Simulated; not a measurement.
# Si: normal modes and further scans, part 2 of 2

Aim: for Si, compute the harmonic modes and freeze in mode 4 at growing amplitude.

DFT r2SCAN, scalar-relativistic, plane waves, PAW. Earlier steps stand in the parts before.

### 7 Point x = -0.150 Å

File input.yaml:

```yaml
crystal:
  lattice:
    - [-2.4012010073, 2.4012010073, 1.3223715888]
    - [2.4012010073, -2.4012010073, 1.3223715888]
    - [2.4012010073, 2.4012010073, -1.3223715888]
  atoms:
    - { symbol: Si, position: [0.193283718, 0.693283718, 0.5] }
    - { symbol: Si, position: [0.556716282, 0.556716282, 0.0] }
basis:
  ecutwfc: 500
kpoints:
  mp_grid: { grid: [26, 26, 26] }
hamiltonian:
  xc: r2scan
scf:
  occupations: { method: gaussian, width: 0.15 }
output:
  forces: true
  stress: true
  eigenvalues: true
```

Run with:

```sh
$ dft run input.yaml --threads 2 --pin off --max-ram 5120MiB --backend cpu --events-out ev --progress --plain --runs-dir out
```

Standard output (excerpt; [...] marks lines left out):

```text
Warning: RAYON_NUM_THREADS=2 ignored (pool sized by the plan → 2); use --threads N
[...]
Pseudopotentials: kind: paw
Pseudopotential: Si, paw, valence charge 4, recommended cutoff 500 eV (meta_gga), Si.paw
Functional definition: r2SCAN
[...]
Crystal: 2 atoms, lattice volume = 30.498 Å³
Basis set: ecut = 500 eV, 781 PW (Γ), exchange–correlation on 108×108×108 points (64 copies of the dense FFT grid, shifted against one another)
Bands: 8, of which v1, the nominal top of the filled ones, is band 4 counted from 1 (3 counted from 0)
Symmetry: 8 space group operations
Space group: Imma (ITA 74), of the structure as read, at distance tolerance 3.1e-5 Å
k-points: 2471 of 17576
[...]
SCF iter   1: F=—  HF=-1277.207866 eV  |F-HF|=—  |Δ(HF+E_count)|=         —  Δρ=4.42e-3  dr2=4.20e-3  dr2_τ=9.47e-3  ethr=1.77e-3  ⟨swp⟩=5.1  Hψ=162358  notcnv=0
[...]
SCF iter   6: F=-1277.254300 eV  HF=-1277.254300 eV  |F-HF|=2.10e-9  |Δ(HF+E_count)|=   1.08e-6  Δρ=1.94e-6  dr2=7.03e-10  dr2_τ=1.10e-11  ethr=1.25e-9  ⟨swp⟩=6.2  Hψ=108195  notcnv=0
[...]
SCF converged after 6 iterations
Free energy (F): -1277.254300 eV
[...]
E sigma→0 (E₀):  -1277.250409 eV
Entropy (-TS):   -0.007782 eV (-3.891 meV/atom)
Fermi energy:    9.715307 eV
[...]
--- Forces (eV/Å), atoms counted from 1 ---
  atom   1  Si     0.00000000     0.00000000     0.17290642
  atom   2  Si    -0.00000000     0.00000000    -0.17290642
[...]
--- Stress (GPa, compression-positive) ---
       -4.739612       0.000000       0.000000
        0.000000       5.020397      -0.000000
        0.000000      -0.000000      -1.295417
  P = ⅓ Tr σ = -0.3382 GPa (-3.382 kbar)
--- Band table (eV; the first three rows and the last of 2471) ---
  k-point 0: bands = ["-4.8006", "6.8337", "7.0942", "7.6588", "11.5641", "17.7688", "18.7617", "19.5370"]
[...]
```

Run time: 37 s. Hardware: 2 threads of Arm Neoverse V2, shared host; peak memory 1.1 GiB.

### 8 At x = 0.075 Å

Edit input.yaml of step 7 so:

```diff
@@ -6,4 +6,4 @@
   atoms:
-    - { symbol: Si, position: [0.193283718, 0.693283718, 0.5] }
-    - { symbol: Si, position: [0.556716282, 0.556716282, 0.0] }
+    - { symbol: Si, position: [0.278358141, 0.778358141, 0.5] }
+    - { symbol: Si, position: [0.471641859, 0.471641859, 0.0] }
 basis:
```

Run with:

```sh
$ dft run input.yaml --threads 2 --pin off --max-ram 5120MiB --backend cpu --events-out ev --progress --plain --runs-dir out
```

Standard output (excerpt; [...] marks lines left out):

```text
[...]
SCF converged after 6 iterations
Free energy (F): -1277.276259 eV
[...]
E sigma→0 (E₀):  -1277.272557 eV
Entropy (-TS):   -0.007404 eV (-3.702 meV/atom)
Fermi energy:    9.698084 eV
[...]
--- Forces (eV/Å), atoms counted from 1 ---
  atom   1  Si     0.00000000     0.00000000    -0.10846224
  atom   2  Si    -0.00000000     0.00000000     0.10846224
[...]
--- Stress (GPa, compression-positive) ---
        2.503537       0.000000       0.000000
        0.000000      -2.824565      -0.000000
        0.000000      -0.000000      -0.128291
  P = ⅓ Tr σ = -0.1498 GPa (-1.498 kbar)
--- Band table (eV; the first three rows and the last of 2471) ---
  k-point 0: bands = ["-4.7981", "6.8932", "7.0315", "7.6585", "11.5711", "17.6741", "18.9034", "19.3034"]
[...]
```

Run time: 37 s. Hardware: 2 threads of Arm Neoverse V2, shared host; peak memory 1.1 GiB.

### 9 x = 0.263 Å

Edit input.yaml of step 8 so:

```diff
@@ -6,4 +6,4 @@
   atoms:
-    - { symbol: Si, position: [0.278358141, 0.778358141, 0.5] }
-    - { symbol: Si, position: [0.471641859, 0.471641859, 0.0] }
+    - { symbol: Si, position: [0.3492534936, 0.8492534936, 0.5] }
+    - { symbol: Si, position: [0.4007465064, 0.4007465064, 0.0] }
 basis:
```

Run with:

```sh
$ dft run input.yaml --threads 2 --pin off --max-ram 5120MiB --backend cpu --events-out ev --progress --plain --runs-dir out
```

Standard output (excerpt; [...] marks lines left out):

```text
[...]
SCF converged after 6 iterations
Free energy (F): -1277.218091 eV
[...]
E sigma→0 (E₀):  -1277.214138 eV
Entropy (-TS):   -0.007905 eV (-3.952 meV/atom)
Fermi energy:    9.759295 eV
[...]
--- Forces (eV/Å), atoms counted from 1 ---
  atom   1  Si     0.00000000     0.00000000    -0.11353704
  atom   2  Si    -0.00000000     0.00000000     0.11353704
[...]
--- Stress (GPa, compression-positive) ---
        7.290070       0.000000       0.000000
        0.000000      -5.988561      -0.000000
        0.000000      -0.000000      -3.334303
  P = ⅓ Tr σ = -0.6776 GPa (-6.776 kbar)
--- Band table (eV; the first three rows and the last of 2471) ---
  k-point 0: bands = ["-4.8050", "6.7772", "7.1540", "7.6602", "11.5520", "17.9416", "18.6361", "19.7454"]
[...]
```

Wall time 37 s (2 threads of Arm Neoverse V2, shared host); peak memory 1.1 GiB.

### 10 Point x = 0.188 Å

Edit input.yaml of step 9 so:

```diff
@@ -6,4 +6,4 @@
   atoms:
-    - { symbol: Si, position: [0.3492534936, 0.8492534936, 0.5] }
-    - { symbol: Si, position: [0.4007465064, 0.4007465064, 0.0] }
+    - { symbol: Si, position: [0.3208953526, 0.8208953526, 0.5] }
+    - { symbol: Si, position: [0.4291046474, 0.4291046474, 0.0] }
 basis:
```

Run with:

```sh
$ dft run input.yaml --threads 2 --pin off --max-ram 5120MiB --backend cpu --events-out ev --progress --plain --runs-dir out
```

Standard output (excerpt; [...] marks lines left out):

```text
[...]
SCF converged after 6 iterations
Free energy (F): -1277.241063 eV
[...]
E sigma→0 (E₀):  -1277.237156 eV
Entropy (-TS):   -0.007812 eV (-3.906 meV/atom)
Fermi energy:    9.728148 eV
[...]
--- Forces (eV/Å), atoms counted from 1 ---
  atom   1  Si     0.00000000     0.00000000    -0.17655657
  atom   2  Si    -0.00000000     0.00000000     0.17655657
[...]
--- Stress (GPa, compression-positive) ---
        6.020386       0.000000       0.000000
        0.000000      -5.374513      -0.000000
        0.000000      -0.000000      -2.011926
  P = ⅓ Tr σ = -0.4554 GPa (-4.554 kbar)
--- Band table (eV; the first three rows and the last of 2471) ---
  k-point 0: bands = ["-4.8022", "6.8095", "7.1198", "7.6592", "11.5599", "17.8291", "18.7078", "19.6496"]
[...]
```

Wall time 37 s (2 threads of Arm Neoverse V2, shared host); peak memory 1.1 GiB.

### 11 x = 0.113 Å

Edit input.yaml of step 10 so:

```diff
@@ -6,4 +6,4 @@
   atoms:
-    - { symbol: Si, position: [0.3208953526, 0.8208953526, 0.5] }
-    - { symbol: Si, position: [0.4291046474, 0.4291046474, 0.0] }
+    - { symbol: Si, position: [0.2925372115, 0.7925372115, 0.5] }
+    - { symbol: Si, position: [0.4574627885, 0.4574627885, 0.0] }
 basis:
```

Run with:

```sh
$ dft run input.yaml --threads 2 --pin off --max-ram 5120MiB --backend cpu --events-out ev --progress --plain --runs-dir out
```

Standard output (excerpt; [...] marks lines left out):

```text
Warning: RAYON_NUM_THREADS=2 ignored (pool sized by the plan → 2); use --threads N
[...]
[... 3 set-up lines as earlier in the session ...]
[...]
Crystal: 2 atoms, lattice volume = 30.498 Å³
Basis set: ecut = 500 eV, 781 PW (Γ), exchange–correlation on 108×108×108 points (64 copies of the dense FFT grid, shifted against one another)
Bands: 8, of which v1, the nominal top of the filled ones, is band 4 counted from 1 (3 counted from 0)
[... 2 set-up lines as earlier in the session ...]
k-points: 2471 of 17576
[...]
SCF iter   1: F=—  HF=-1277.220638 eV  |F-HF|=—  |Δ(HF+E_count)|=         —  Δρ=4.35e-3  dr2=4.03e-3  dr2_τ=9.48e-3  ethr=1.77e-3  ⟨swp⟩=5.1  Hψ=162535  notcnv=0
[...]
SCF iter   6: F=-1277.266501 eV  HF=-1277.266501 eV  |F-HF|=1.26e-9  |Δ(HF+E_count)|=   7.85e-7  Δρ=1.62e-6  dr2=3.71e-10  dr2_τ=8.17e-12  ethr=1.25e-9  ⟨swp⟩=6.1  Hψ=107104  notcnv=0
[...]
SCF converged after 6 iterations
Free energy (F): -1277.266501 eV
[...]
E sigma→0 (E₀):  -1277.262695 eV
Entropy (-TS):   -0.007612 eV (-3.806 meV/atom)
Fermi energy:    9.705631 eV
[...]
--- Forces (eV/Å), atoms counted from 1 ---
  atom   1  Si     0.00000000     0.00000000    -0.14924911
  atom   2  Si    -0.00000000     0.00000000     0.14924911
[...]
--- Stress (GPa, compression-positive) ---
        3.834452       0.000000       0.000000
        0.000000      -3.885234      -0.000000
        0.000000      -0.000000      -0.648258
  P = ⅓ Tr σ = -0.2330 GPa (-2.330 kbar)
--- Band table (eV; the first three rows and the last of 2471) ---
  k-point 0: bands = ["-4.7992", "6.8619", "7.0644", "7.6586", "11.5680", "17.7155", "18.8271", "19.4198"]
[...]
```

It took 37 s on 2 threads of Arm Neoverse V2, shared host; peak memory 1.1 GiB.

### 12 x = 0.037 Å

Edit input.yaml of step 11 so:

```diff
@@ -6,4 +6,4 @@
   atoms:
-    - { symbol: Si, position: [0.2925372115, 0.7925372115, 0.5] }
-    - { symbol: Si, position: [0.4574627885, 0.4574627885, 0.0] }
+    - { symbol: Si, position: [0.2641790705, 0.7641790705, 0.5] }
+    - { symbol: Si, position: [0.4858209295, 0.4858209295, 0.0] }
 basis:
```

Run with:

```sh
$ dft run input.yaml --threads 2 --pin off --max-ram 5120MiB --backend cpu --events-out ev --progress --plain --runs-dir out
```

Standard output (excerpt; [...] marks lines left out):

```text
[...]
SCF converged after 6 iterations
Free energy (F): -1277.282485 eV
[...]
E sigma→0 (E₀):  -1277.278775 eV
Entropy (-TS):   -0.007420 eV (-3.710 meV/atom)
Fermi energy:    9.693032 eV
[...]
--- Forces (eV/Å), atoms counted from 1 ---
  atom   1  Si     0.00000000     0.00000000    -0.05630656
  atom   2  Si    -0.00000000     0.00000000     0.05630656
[...]
--- Stress (GPa, compression-positive) ---
        1.106814       0.000000       0.000000
        0.000000      -1.602973      -0.000000
        0.000000      -0.000000       0.208901
  P = ⅓ Tr σ = -0.0958 GPa (-0.958 kbar)
--- Band table (eV; the first three rows and the last of 2471) ---
  k-point 0: bands = ["-4.7975", "6.9268", "6.9968", "7.6586", "11.5732", "17.6481", "18.9902", "19.1915"]
[...]
```

It took 48 s on 2 threads of Arm Neoverse V2, shared host; peak memory 1.1 GiB.

### 13 The scan collected

Collected from the runs (energy zero: the undisturbed cell):

| x (Å) | ΔE (meV/cell) | force along the mode (eV/Å) | pressure (GPa) |
| --- | --- | --- | --- |
| -0.300 | 72.8 | 0.107 | -0.8 |
| -0.150 | 30.3 | 0.346 | -0.3 |
| 0.000 | 0.0 | 0.000 | -0.1 |
| 0.037 | 2.1 | -0.113 | -0.1 |
| 0.075 | 8.3 | -0.217 | -0.1 |
| 0.113 | 18.1 | -0.298 | -0.2 |
| 0.188 | 43.5 | -0.353 | -0.5 |
| 0.225 | 56.2 | -0.315 | -0.6 |
| 0.263 | 66.5 | -0.227 | -0.7 |

Not run, since symmetry makes them alike: 0.300 repeats -0.300, -0.225 repeats 0.225, 0.150 repeats -0.150, -0.075 repeats 0.075. Energy, pressure and gap are the same there.

### 14 Results

What follows sums up all 2 parts.

| quantity | value |
| --- | --- |
| modes | 6 from 0 to 312 cm⁻¹ |
| harmonic wavenumber of the mode (freezing in a mode) | 121 cm⁻¹ |
| the same from the force at an amplitude of 0.037 Å (freezing in a mode) | 121 cm⁻¹ |

In words: Normal modes: no mode of this cell is imaginary beyond 10 cm⁻¹; other wave vectors were not probed. Freezing in a mode: the force at the smallest amplitude gives 121 cm⁻¹ against 121 cm⁻¹ from the phonon run, so the curve is close to a parabola there. The undisturbed cell stays the lowest of the sampled points.
